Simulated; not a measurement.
# TeH₂ with COS: structure and interaction energy, part 3 of 4

Gaussian basis.

### Step 13. B97M-V/def2-TZVPPD

The inputs:

ab/in.yaml

```yaml
crystal:
  periodic: [false, false, false]
  atoms:
    - {symbol: Te, position_ang: [0.302191, -0.985707, -1.594663]}
    - {symbol: H, position_ang: [0.982282, -0.292306, -2.936021]}
    - {symbol: H, position_ang: [-0.963135, 0.078473, -1.670565]}
    - {symbol: O, position_ang: [-1.087971, -0.346145, 1.693893]}
    - {symbol: C, position_ang: [-0.208868, 0.322259, 2.027798]}
    - {symbol: S, position_ang: [0.975502, 1.223426, 2.479558]}
basis:
  gaussian: {orbitals: "def2-TZVPPD.json"}
hamiltonian: {xc: {name: B97M-V}}
```

a/in.yaml

```yaml
crystal:
  periodic: [false, false, false]
  atoms:
    - {symbol: Te, position_ang: [0.302191, -0.985707, -1.594663]}
    - {symbol: H, position_ang: [0.982282, -0.292306, -2.936021]}
    - {symbol: H, position_ang: [-0.963135, 0.078473, -1.670565]}
basis:
  gaussian:
    orbitals: "def2-TZVPPD.json"
    ghost_atoms:
      - {symbol: O, position_ang: [-1.087971, -0.346145, 1.693893]}
      - {symbol: C, position_ang: [-0.208868, 0.322259, 2.027798]}
      - {symbol: S, position_ang: [0.975502, 1.223426, 2.479558]}
hamiltonian: {xc: {name: B97M-V}}
```

b/in.yaml

```yaml
crystal:
  periodic: [false, false, false]
  atoms:
    - {symbol: O, position_ang: [-1.087971, -0.346145, 1.693893]}
    - {symbol: C, position_ang: [-0.208868, 0.322259, 2.027798]}
    - {symbol: S, position_ang: [0.975502, 1.223426, 2.479558]}
basis:
  gaussian:
    orbitals: "def2-TZVPPD.json"
    ghost_atoms:
      - {symbol: Te, position_ang: [0.302191, -0.985707, -1.594663]}
      - {symbol: H, position_ang: [0.982282, -0.292306, -2.936021]}
      - {symbol: H, position_ang: [-0.963135, 0.078473, -1.670565]}
hamiltonian: {xc: {name: B97M-V}}
```

One command serves all of them, each in its own folder.

Launch:

```console
$ dft run in.yaml --threads 4 --pin off --events-out ev --progress --plain --max-ram 9574MiB
```

Log of ab, cut to the lines that bear on the results:

```text
Functional definition: B97M-V
  name "B97M-V"
  cite "Mardirossian & Head-Gordon, J. Chem. Phys. 142, 074111 (2015) doi:10.1063/1.4907719"
  cite "Becke, J. Chem. Phys. 107, 8554 (1997) doi:10.1063/1.475007"
  cite "Vydrov & Van Voorhis, J. Chem. Phys. 133, 244103 (2010) doi:10.1063/1.3521275"
  # Of w^i u^j: cxij and so on, Table III.
[...]
  gx(w, u) = cx00 + cx01*u + cx02*u^2 + (cx10 + cx11*u)*w
[...]
  gos(w, u) = cos00 + cos01*u + cos03*u^3 + cos10*w + cos32*w^3*u^2
[...]
      + integral(e_c_pw_mod_opposite_spin*gos(b97_w_opposite, b97_u_opposite)) + vv10(b, c)
1243 factors; their error is unknown
[...]
mean field -21243.56536702 eV, -780.6866278323 hartree, gradient 6.1e-5 eV, S^2 0.000000; 0 other end points of the search recorded, 0 dependent functions left out
reference -21243.56546558 eV, -780.6866314541 hartree; 28, 28 occupied and 193, 193 virtual orbitals, 1243 factors
Total energy: -21243.56546558 eV, -780.6866314541 hartree
```

Output in a, cut to the lines that bear on the results:

```text
[... 5 set-up lines as earlier in the session ...]
  # Of w^i u^j: cxij and so on, Table III.
[...]
  gx(w, u) = cx00 + cx01*u + cx02*u^2 + (cx10 + cx11*u)*w
[...]
  gos(w, u) = cos00 + cos01*u + cos03*u^3 + cos10*w + cos32*w^3*u^2
[...]
      + integral(e_c_pw_mod_opposite_spin*gos(b97_w_opposite, b97_u_opposite)) + vv10(b, c)
1220 factors; their error is unknown
[...]
mean field -7325.36349332 eV, -269.2021430697 hartree, gradient 1.5e-5 eV, S^2 0.000000; 0 other end points of the search recorded, 0 dependent functions left out
reference -7325.36356900 eV, -269.2021458509 hartree; 13, 13 occupied and 208, 208 virtual orbitals, 1220 factors
Total energy: -7325.36356900 eV, -269.2021458509 hartree
```

b printed, cut to the lines that bear on the results:

```text
[... 5 set-up lines as earlier in the session ...]
  # Of w^i u^j: cxij and so on, Table III.
[...]
  gx(w, u) = cx00 + cx01*u + cx02*u^2 + (cx10 + cx11*u)*w
[...]
  gos(w, u) = cos00 + cos01*u + cos03*u^3 + cos10*w + cos32*w^3*u^2
[...]
      + integral(e_c_pw_mod_opposite_spin*gos(b97_w_opposite, b97_u_opposite)) + vv10(b, c)
1110 factors; their error is unknown
[...]
mean field -13918.14707493 eV, -511.4824709446 hartree, gradient 3.6e-5 eV, S^2 0.000000; 0 other end points of the search recorded, 0 dependent functions left out
reference -13918.14714913 eV, -511.4824736716 hartree; 15, 15 occupied and 206, 206 virtual orbitals, 1110 factors
Total energy: -13918.14714913 eV, -511.4824736716 hartree
```

Wall times: 2.5 s (ab), 2 s (a), 1.9 s (b) on 4 threads of Intel Xeon 6975P-C, shared host.

Interaction energy, ab − a − b: -5.28 kJ/mol.

### Step 14. HSE06-D4/def2-TZVPPD

The same edit goes into each in.yaml of step 13 (ab, a, b):

```diff
-hamiltonian: {xc: {name: B97M-V}}
+hamiltonian: {xc: hse06, dispersion: d4}
```

The same command starts each run, in its folder.

Launch:

```console
$ dft run in.yaml --threads 4 --pin off --events-out ev --progress --plain --max-ram 9574MiB
```

Log of ab, cut to the lines that bear on the results:

```text
Functional definition: HSE06
  name "HSE06"
  cite "Heyd, Scuseria & Ernzerhof, J. Chem. Phys. 118, 8207 (2003) doi:10.1063/1.1564060"
  cite "Krukau, Vydrov, Izmaylov & Scuseria, J. Chem. Phys. 125, 224106 (2006) doi:10.1063/1.2404663"
  cite "Heyd & Scuseria, J. Chem. Phys. 120, 7274 (2004) doi:10.1063/1.1668634"
  cite "Ernzerhof & Perdew, J. Chem. Phys. 109, 3313 (1998) doi:10.1063/1.476928"
[...]
1309 factors; their error is unknown
98 factors; integrals over basis functions are off by at most 5.6e-5 eV
[...]
mean field -21239.68019195 eV, -780.5438502819 hartree, gradient 4.8e-5 eV, S^2 0.000000; 0 other end points of the search recorded, 0 dependent functions left out
reference -21239.68025566 eV, -780.5438526232 hartree; 28, 28 occupied and 193, 193 virtual orbitals, 1309 factors
Total energy: -21239.78421465 eV, -780.5476730457 hartree
```

Output in a, cut to the lines that bear on the results:

```text
[... 6 set-up lines as earlier in the session ...]
[...]
1248 factors; their error is unknown
97 factors; integrals over basis functions are off by at most 3.5e-5 eV
[...]
mean field -7325.77312931 eV, -269.2171969148 hartree, gradient 1.4e-5 eV, S^2 0.000000; 0 other end points of the search recorded, 0 dependent functions left out
reference -7325.77317639 eV, -269.2171986449 hartree; 13, 13 occupied and 208, 208 virtual orbitals, 1248 factors
Total energy: -7325.79136576 eV, -269.2178670919 hartree
```

Output in b, cut to the lines that bear on the results:

```text
[... 6 set-up lines as earlier in the session ...]
[...]
1148 factors; their error is unknown
92 factors; integrals over basis functions are off by at most 6.0e-5 eV
[...]
mean field -13913.88925161 eV, -511.3259988239 hartree, gradient 1.7e-5 eV, S^2 0.000000; 0 other end points of the search recorded, 0 dependent functions left out
reference -13913.88930104 eV, -511.3260006404 hartree; 15, 15 occupied and 206, 206 virtual orbitals, 1148 factors
Total energy: -13913.92547598 eV, -511.3273300450 hartree
```

Wall times: 1.4 s (ab), 0.9 s (a), 0.95 s (b) on 4 threads of Intel Xeon 6975P-C, shared host.

E(ab) − E(a) − E(b) = -6.50 kJ/mol.

### Step 15. CCSD(T)/def2-TZVPPD

The same edit goes into each in.yaml of step 14 (ab, a, b):

```diff
-hamiltonian: {xc: hse06, dispersion: d4}
+correlation: {method: ccsd_t}
```

One command serves all of them, each in its own folder.

Launch:

```console
$ dft run in.yaml --threads 4 --pin off --events-out ev --progress --plain --max-ram 9574MiB
```

Log of ab, cut to the lines that bear on the results:

```text
Functional definition: HF
  name "HF"
  cite "Fock, Z. Phys. 61, 126 (1930) doi:10.1007/BF01340294"
[... 1 set-up line as earlier in the session ...]
[...]
1487 factors; integrals over basis functions are off by at most 7.2e-4 eV
[...]
mean field -21183.89251421 eV, -778.4936909390 hartree, gradient 5.4e-6 eV, S^2 0.000000; 0 other end points of the search recorded, 0 dependent functions left out
11 core orbitals not correlated: weight in the atoms' cores, before any rotation towards them, 1.000 or more for the frozen orbitals, at most 0.000 for the correlated occupied ones
reference -21183.89251421 eV, -778.4936909390 hartree; 17, 17 occupied and 193, 193 virtual orbitals, 1487 factors
second order -28.01833222 eV of doubles, -0.00000000 eV of singles
cycle   1  -26.83695933 eV  change     1.2e0 eV  update   1.4e-1
[...]
cycle   9  -27.77662297 eV  change   -3.1e-5 eV  update   2.7e-5
perturbative correction -1.14810206 eV, -0.0421919726 hartree
Total energy: -21212.81723924 eV, -779.5566549780 hartree
```

Output in a, cut to the lines that bear on the results:

```text
[... 4 set-up lines as earlier in the session ...]
[...]
1491 factors; integrals over basis functions are off by at most 8.8e-4 eV
[...]
mean field -7296.83675152 eV, -268.1538046447 hartree, gradient 3.0e-6 eV, S^2 0.000000; 0 other end points of the search recorded, 0 dependent functions left out
4 core orbitals not correlated: weight in the atoms' cores, before any rotation towards them, 1.000 or more for the frozen orbitals, at most 0.000 for the correlated occupied ones
reference -7296.83675152 eV, -268.1538046447 hartree; 9, 9 occupied and 208, 208 virtual orbitals, 1491 factors
second order -13.06679315 eV of doubles, -0.00000000 eV of singles
cycle   1  -12.43182834 eV  change    6.3e-1 eV  update   7.2e-2
[...]
cycle  10  -12.76824295 eV  change    3.8e-6 eV  update   2.5e-6
perturbative correction -0.27943220 eV, -0.0102689438 hartree
Total energy: -7309.88442666 eV, -268.6332978622 hartree
```

Output in b, cut to the lines that bear on the results:

```text
[... 4 set-up lines as earlier in the session ...]
[...]
1317 factors; integrals over basis functions are off by at most 7.7e-4 eV
[...]
mean field -13887.07807169 eV, -510.3407061350 hartree, gradient 1.2e-6 eV, S^2 0.000000; 0 other end points of the search recorded, 0 dependent functions left out
7 core orbitals not correlated: weight in the atoms' cores, before any rotation towards them, 1.000 or more for the frozen orbitals, at most 0.000 for the correlated occupied ones
reference -13887.07807169 eV, -510.3407061350 hartree; 8, 8 occupied and 206, 206 virtual orbitals, 1317 factors
second order -14.86566205 eV of doubles, -0.00000000 eV of singles
cycle   1  -14.35294488 eV  change    5.1e-1 eV  update   1.2e-1
[...]
cycle  10  -14.95066066 eV  change    5.7e-6 eV  update   9.1e-6
perturbative correction -0.85576429 eV, -0.0314487575 hartree
Total energy: -13902.88449664 eV, -510.9215815378 hartree
```

Times: 28 s (ab), 12 s (a), 9.5 s (b) on 4 threads of Intel Xeon 6975P-C, shared host; peak memory 4.1 GiB.

E(ab) − E(a) − E(b) = -4.66 kJ/mol.

### Step 16. MP2/def2-QZVPPD

Changes to ab/in.yaml since step 15:

```diff
@@ -10,3 +10,3 @@
 basis:
-  gaussian: {orbitals: "def2-TZVPPD.json"}
-correlation: {method: ccsd_t}
+  gaussian: {orbitals: "def2-QZVPPD.json"}
+correlation: {method: mp2}
```

Changes to a/in.yaml since step 15:

```diff
@@ -8,3 +8,3 @@
   gaussian:
-    orbitals: "def2-TZVPPD.json"
+    orbitals: "def2-QZVPPD.json"
     ghost_atoms:
@@ -13,2 +13,2 @@
       - {symbol: S, position_ang: [0.975502, 1.223426, 2.479558]}
-correlation: {method: ccsd_t}
+correlation: {method: mp2}
```

Changes to b/in.yaml since step 15:

```diff
@@ -8,3 +8,3 @@
   gaussian:
-    orbitals: "def2-TZVPPD.json"
+    orbitals: "def2-QZVPPD.json"
     ghost_atoms:
@@ -13,2 +13,2 @@
       - {symbol: H, position_ang: [-0.963135, 0.078473, -1.670565]}
-correlation: {method: ccsd_t}
+correlation: {method: mp2}
```

The same command starts each run, in its folder.

Launch:

```console
$ dft run in.yaml --threads 4 --pin off --events-out ev --progress --plain --max-ram 9574MiB
```

Output in ab, cut to the lines that bear on the results:

```text
[... 4 set-up lines as earlier in the session ...]
[...]
2195 factors; integrals over basis functions are off by at most 9.0e-4 eV
[...]
mean field -21184.35486486 eV, -778.5106820121 hartree, gradient 3.5e-6 eV, S^2 0.000000; 0 other end points of the search recorded, 0 dependent functions left out
11 core orbitals not correlated: weight in the atoms' cores, before any rotation towards them, 1.000 or more for the frozen orbitals, at most 0.000 for the correlated occupied ones
reference -21184.35486486 eV, -778.5106820121 hartree; 17, 17 occupied and 337, 337 virtual orbitals, 2195 factors
second order -33.42126684 eV of doubles, -0.00000000 eV of singles
Total energy: -21217.77613170 eV, -779.7388909147 hartree
```

Output in a, cut to the lines that bear on the results:

```text
[... 4 set-up lines as earlier in the session ...]
[...]
2194 factors; integrals over basis functions are off by at most 9.0e-4 eV
[...]
mean field -7296.88686349 eV, -268.1556462259 hartree, gradient 1.8e-6 eV, S^2 0.000000; 0 other end points of the search recorded, 0 dependent functions left out
4 core orbitals not correlated: weight in the atoms' cores, before any rotation towards them, 1.000 or more for the frozen orbitals, at most 0.000 for the correlated occupied ones
reference -7296.88686349 eV, -268.1556462259 hartree; 9, 9 occupied and 352, 352 virtual orbitals, 2194 factors
second order -17.37502623 eV of doubles, -0.00000000 eV of singles
Total energy: -7314.26188973 eV, -268.7941666627 hartree
```

b printed, cut to the lines that bear on the results:

```text
[... 4 set-up lines as earlier in the session ...]
[...]
2173 factors; integrals over basis functions are off by at most 9.1e-4 eV
[...]
mean field -13887.49034319 eV, -510.3558568334 hartree, gradient 1.6e-6 eV, S^2 0.000000; 0 other end points of the search recorded, 0 dependent functions left out
7 core orbitals not correlated: weight in the atoms' cores, before any rotation towards them, 1.000 or more for the frozen orbitals, at most 0.000 for the correlated occupied ones
reference -13887.49034319 eV, -510.3558568334 hartree; 8, 8 occupied and 350, 350 virtual orbitals, 2173 factors
second order -15.95315701 eV of doubles, -0.00000000 eV of singles
Total energy: -13903.44350021 eV, -510.9421245401 hartree
```

Wall times: 6 s (ab), 4.2 s (a), 4.3 s (b) on 4 threads of Intel Xeon 6975P-C, shared host; peak memory 1.5 GiB.

E(ab) − E(a) − E(b) = -6.83 kJ/mol.

### Step 17. SPW92/def2-SVP

Changes to ab/in.yaml since step 16:

```diff
@@ -10,3 +10,3 @@
 basis:
-  gaussian: {orbitals: "def2-QZVPPD.json"}
-correlation: {method: mp2}
+  gaussian: {orbitals: def2-SVP}
+hamiltonian: {xc: lda}
```

Changes to a/in.yaml since step 16:

```diff
@@ -8,3 +8,3 @@
   gaussian:
-    orbitals: "def2-QZVPPD.json"
+    orbitals: def2-SVP
     ghost_atoms:
@@ -13,2 +13,2 @@
       - {symbol: S, position_ang: [0.975502, 1.223426, 2.479558]}
-correlation: {method: mp2}
+hamiltonian: {xc: lda}
```

Changes to b/in.yaml since step 16:

```diff
@@ -8,3 +8,3 @@
   gaussian:
-    orbitals: "def2-QZVPPD.json"
+    orbitals: def2-SVP
     ghost_atoms:
@@ -13,2 +13,2 @@
       - {symbol: H, position_ang: [-0.963135, 0.078473, -1.670565]}
-correlation: {method: mp2}
+hamiltonian: {xc: lda}
```

One command serves all of them, each in its own folder.

Launch:

```console
$ dft run in.yaml --threads 4 --pin off --events-out ev --progress --plain --max-ram 9574MiB
```

ab printed, cut to the lines that bear on the results:

```text
Functional definition: SPW92
  name "SPW92"
  cite "Dirac, Proc. Camb. Phil. Soc. 26, 376 (1930) doi:10.1017/S0305004100016108"
  cite "Slater, Phys. Rev. 81, 385 (1951) doi:10.1103/PhysRev.81.385"
  cite "Perdew & Wang, Phys. Rev. B 45, 13244 (1992) doi:10.1103/PhysRevB.45.13244"
[...]
942 factors; their error is unknown
[...]
mean field -21166.93170436 eV, -777.8703926737 hartree, gradient 5.9e-5 eV, S^2 0.000000; 0 other end points of the search recorded, 0 dependent functions left out
reference -21166.93173142 eV, -777.8703936680 hartree; 28, 28 occupied and 54, 54 virtual orbitals, 942 factors
Total energy: -21166.93173142 eV, -777.8703936680 hartree
```

Output in a, cut to the lines that bear on the results:

```text
[... 5 set-up lines as earlier in the session ...]
[...]
779 factors; their error is unknown
[...]
mean field -7313.88269006 eV, -268.7802313318 hartree, gradient 6.2e-5 eV, S^2 0.000000; 0 other end points of the search recorded, 0 dependent functions left out
reference -7313.88271746 eV, -268.7802323389 hartree; 13, 13 occupied and 69, 69 virtual orbitals, 779 factors
Total energy: -7313.88271746 eV, -268.7802323389 hartree
```

b printed, cut to the lines that bear on the results:

```text
[... 5 set-up lines as earlier in the session ...]
[...]
775 factors; their error is unknown
[...]
mean field -13852.97943557 eV, -509.0876043704 hartree, gradient 5.6e-5 eV, S^2 0.000000; 0 other end points of the search recorded, 0 dependent functions left out
reference -13852.97946270 eV, -509.0876053674 hartree; 15, 15 occupied and 67, 67 virtual orbitals, 775 factors
Total energy: -13852.97946270 eV, -509.0876053674 hartree
```

They took 0.2 s (ab), 0.15 s (a), 0.15 s (b) on 4 threads of Intel Xeon 6975P-C, shared host.

Interaction energy, ab − a − b: -6.71 kJ/mol.

### Step 18. PBE-D4/def2-SVP

The same edit goes into each in.yaml of step 17 (ab, a, b):

```diff
-hamiltonian: {xc: lda}
+hamiltonian: {xc: pbe, dispersion: d4}
```

Each run has its own folder and the same command.

Launch:

```console
$ dft run in.yaml --threads 4 --pin off --events-out ev --progress --plain --max-ram 9574MiB
```

Log of ab, cut to the lines that bear on the results:

```text
[... 4 set-up lines as earlier in the session ...]
[...]
942 factors; their error is unknown
[...]
mean field -21231.17977103 eV, -780.2314655749 hartree, gradient 5.5e-5 eV, S^2 0.000000; 0 other end points of the search recorded, 0 dependent functions left out
reference -21231.17979972 eV, -780.2314666293 hartree; 28, 28 occupied and 54, 54 virtual orbitals, 942 factors
Total energy: -21231.30466160 eV, -780.2360552185 hartree
```

Log of a, cut to the lines that bear on the results:

```text
[... 4 set-up lines as earlier in the session ...]
[...]
779 factors; their error is unknown
[...]
mean field -7324.88502056 eV, -269.1845595202 hartree, gradient 5.7e-5 eV, S^2 0.000000; 0 other end points of the search recorded, 0 dependent functions left out
reference -7324.88504953 eV, -269.1845605849 hartree; 13, 13 occupied and 69, 69 virtual orbitals, 779 factors
Total energy: -7324.90898803 eV, -269.1854403083 hartree
```

Log of b, cut to the lines that bear on the results:

```text
[... 4 set-up lines as earlier in the session ...]
[...]
775 factors; their error is unknown
[...]
mean field -13906.28250493 eV, -511.0464560392 hartree, gradient 6.9e-5 eV, S^2 0.000000; 0 other end points of the search recorded, 0 dependent functions left out
reference -13906.28253382 eV, -511.0464571009 hartree; 15, 15 occupied and 67, 67 virtual orbitals, 775 factors
Total energy: -13906.32977565 eV, -511.0481932064 hartree
```

They took 0.3 s (ab), 0.2 s (a), 0.25 s (b) on 4 threads of Intel Xeon 6975P-C, shared host.

E(ab) − E(a) − E(b) = -6.36 kJ/mol.

### Step 19. PBE0-D4/def2-SVP

Each input of step 18 (ab, a, b) changes in the same lines:

```diff
-hamiltonian: {xc: pbe, dispersion: d4}
+hamiltonian: {xc: pbe0, dispersion: d4}
```

The same command starts each run, in its folder.

Launch:

```console
$ dft run in.yaml --threads 4 --pin off --events-out ev --progress --plain --max-ram 9574MiB
```

ab printed, cut to the lines that bear on the results:

```text
[... 5 set-up lines as earlier in the session ...]
[...]
868 factors; integrals over basis functions are off by at most 8.6e-4 eV
[...]
mean field -21232.31573260 eV, -780.2732113924 hartree, gradient 3.2e-5 eV, S^2 0.000000; 0 other end points of the search recorded, 0 dependent functions left out
reference -21232.31575411 eV, -780.2732121831 hartree; 28, 28 occupied and 54, 54 virtual orbitals, 868 factors
Total energy: -21232.42555030 eV, -780.2772471185 hartree
```

Log of a, cut to the lines that bear on the results:

```text
[... 5 set-up lines as earlier in the session ...]
[...]
816 factors; their error is unknown
[...]
mean field -7325.46493200 eV, -269.2058708724 hartree, gradient 1.3e-5 eV, S^2 0.000000; 0 other end points of the search recorded, 0 dependent functions left out
reference -7325.46495360 eV, -269.2058716663 hartree; 13, 13 occupied and 69, 69 virtual orbitals, 816 factors
Total energy: -7325.48456653 eV, -269.2065924281 hartree
```

b printed, cut to the lines that bear on the results:

```text
[... 5 set-up lines as earlier in the session ...]
[...]
778 factors; their error is unknown
[...]
mean field -13906.83662674 eV, -511.0668196402 hartree, gradient 2.6e-5 eV, S^2 0.000000; 0 other end points of the search recorded, 0 dependent functions left out
reference -13906.83664774 eV, -511.0668204119 hartree; 15, 15 occupied and 67, 67 virtual orbitals, 778 factors
Total energy: -13906.87564844 eV, -511.0682536614 hartree
```

They took 0.45 s (ab), 0.25 s (a), 0.25 s (b) on 4 threads of Intel Xeon 6975P-C, shared host.

E(ab) − E(a) − E(b) = -6.30 kJ/mol.

(Continued in part 4 of 4.)
